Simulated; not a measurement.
Program: an electronic-structure code.

input.yaml

```yaml
crystal:
  lattice:
    - [4.6927, -3.4283, 0.0]
    - [4.6927, 3.4283, 0.0]
    - [-0.851917, 0.0, 5.065867]
  atoms:
    - { symbol: Cu, position: [-0.00131725, 0.24663168, 0.00606187] }
    - { symbol: Cu, position: [0.23159241, -0.03972022, 0.50381161] }
    - { symbol: O, position: [0.27381058, 0.15122656, 0.25777056] }
    - { symbol: O, position: [0.21468051, 0.22647695, 0.74664551], spin: -0.08 }
    - { symbol: Cu, position: [-0.00130591, 0.74672989, 0.00591768], spin: 0.35 }
    - { symbol: Cu, position: [0.26814141, 0.43940216, 0.50309715], spin: -0.39 }
    - { symbol: O, position: [0.28644305, 0.68647842, 0.25026626] }
    - { symbol: O, position: [0.23016213, 0.73681465, 0.74800361] }
    - { symbol: Cu, position: [0.72898694, 0.05405543, 0.50880796], spin: -0.39 }
    - { symbol: O, position: [0.78251215, 0.26690494, 0.26540323], spin: -0.08 }
    - { symbol: O, position: [0.7233748, 0.34248488, 0.75453123] }
    - { symbol: Mn, position: [0.49893098, 0.7459706, 0.00576426], spin: 3.14 }
    - { symbol: Cu, position: [0.76583976, 0.53311849, 0.50818697] }
    - { symbol: O, position: [0.76723605, 0.75638047, 0.2637657] }
    - { symbol: O, position: [0.7109418, 0.80692479, 0.76161059] }
magnetization:
  spin_polarized: true
total_charge: 2
basis:
  ecutwfc: 420.0
kpoints:
  mp_grid: { grid: [3, 3, 3] }
hamiltonian:
  xc: pbe
  pseudopotentials: { kind: paw, paw: { folder: soft_1 } }
scf:
  occupations: { method: fermi_dirac, width: 0.02 }
  lower_state_search: "off"
  max_iter: 58
neb:
  images: 3
  f_tol: 0.05
  initial_path: idpp
  max_iterations: 8
  final_atoms:
    - { symbol: Cu, position_ang: [-0.00284116, 0.2473749, 0.00542318] }
    - { symbol: Cu, position_ang: [0.26652026, -0.05987106, 0.50270397] }
    - { symbol: O, position_ang: [0.28484261, 0.18742026, 0.24989293] }
    - { symbol: O, position_ang: [0.22868519, 0.23735973, 0.7475423] }
    - { symbol: Cu, position_ang: [-0.00292967, 0.74735184, 0.00550095] }
    - { symbol: Cu, position_ang: [0.23008244, 0.46108946, 0.50357206] }
    - { symbol: O, position_ang: [0.27194862, 0.65220753, 0.25749782] }
    - { symbol: O, position_ang: [0.21329703, 0.72722194, 0.74631623] }
    - { symbol: Cu, position_ang: [0.76422032, 0.03361531, 0.5073622] }
    - { symbol: O, position_ang: [0.7657361, 0.25717666, 0.26328759] }
    - { symbol: O, position_ang: [0.70946478, 0.30730815, 0.76095002] }
    - { symbol: Mn, position_ang: [0.49735236, 1.24689167, 0.00534104] }
    - { symbol: Cu, position_ang: [0.72750499, 0.55465827, 0.50812152] }
    - { symbol: O, position_ang: [0.78074272, 0.76756075, 0.26457388] }
    - { symbol: O, position_ang: [0.72212342, 0.8426846, 0.75351405] }
  order_check: false
```

Run as:

```bash
$ dft run input.yaml --threads 4 --pin off --max-ram 10240MiB --backend cpu --events-out ev --progress --plain --runs-dir out
```

Problem. What does the program answer?

Solution. The program refused the input.

```
Error: 15 input errors — fix all and re-run
  1. invalid value for `neb.final_atoms`: atom 0 takes position alone, and under basis.gaussian position_ang alone
  2. invalid value for `neb.final_atoms`: atom 1 takes position alone, and under basis.gaussian position_ang alone
  3. invalid value for `neb.final_atoms`: atom 2 takes position alone, and under basis.gaussian position_ang alone
  4. invalid value for `neb.final_atoms`: atom 3 takes position alone, and under basis.gaussian position_ang alone
  5. invalid value for `neb.final_atoms`: atom 4 takes position alone, and under basis.gaussian position_ang alone
  6. invalid value for `neb.final_atoms`: atom 5 takes position alone, and under basis.gaussian position_ang alone
  7. invalid value for `neb.final_atoms`: atom 6 takes position alone, and under basis.gaussian position_ang alone
[...]
 13. invalid value for `neb.final_atoms`: atom 12 takes position alone, and under basis.gaussian position_ang alone
 14. invalid value for `neb.final_atoms`: atom 13 takes position alone, and under basis.gaussian position_ang alone
 15. invalid value for `neb.final_atoms`: atom 14 takes position alone, and under basis.gaussian position_ang alone
```

The PBE path search behind this (15 atoms in its input) lasted 0.03 s of wall time on 4 threads of Arm Neoverse V1. The host was shared, and the program was a development build.
